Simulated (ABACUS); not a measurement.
# ZrB: single point with PBE

The system is ZrB.

```
Zr B
1.0
     0.00000    2.32500    2.32500
     2.32500    0.00000    2.32500
     2.32500    2.32500    0.00000
Zr B
1 1
Cartesian
  0.0000 0.0000 0.0000
  2.3250 2.3250 2.3250
```

```yaml
Program: ABACUS 3.10.1
Task: single point
Functional: PBE
Potentials_or_basis: PseudoDojo NC SR 0.4.1 PBE standard
Cutoff: 1361 eV
Density_cutoff: 5442 eV
Basis: DZP LCAO (the cutoffs set its grid)
k_mesh: 10 × 10 × 10
Occupations: fermi-dirac, width 0.05 eV
Spin: no spin polarisation
Orbital_files: Zr Zr_confined-atom_8au_3s2p2d1f.orb, B B_confined-atom_7au_2s2p1d.orb
Radial_cutoff_of_the_potentials_pseudo_rcut: 10 bohr
SCF_threshold_on_the_density: 1e-07
Max_SCF_steps: 100
Eigensolver: genelpa
Mixing: broyden
Mixing_share: 0.7
Symmetry_key: 1
Bands: 12
```

```json
{
 "Pressure": "35.5 GPa",
 "Band gap on the k mesh": "none (metal or under the smearing width)",
 "Mulliken charges": "Zr +0.67; B -0.67 e"
}
```

Levels at points of the mesh, in eV from the Fermi level:
| k point | band 5 | band 6 | band 7 | band 8 | band 9 | band 10 | band 11 | band 12 |
| --- | --- | --- | --- | --- | --- | --- | --- | --- |
| (0.00, 0.00, 0.00) | -8.32 | 1.93 | 1.93 | 1.93 | 3.71 | 3.71 | 3.83 | 3.83 |
| (0.50, 0.50, 0.50) | -4.19 | -3.60 | -1.41 | -1.41 | 5.78 | 5.78 | 7.42 | 8.33 |
| (0.50, 0.50, 0.00) | -6.49 | -1.11 | -0.30 | 2.55 | 2.55 | 5.49 | 6.93 | 6.93 |

Wall time 7.5 s on 4 MPI ranks on AMD EPYC 7B13 (Zen 3), with other jobs on the host, peak memory 0.44 GiB a rank.

Caveat: the atomic orbitals were generated for these runs and aren't a published set; Mulliken charges move with the basis; the pressure on the cell as given is tens of GPa; the basis of atomic orbitals isn't converged, which shifts pressures, moduli and gaps.
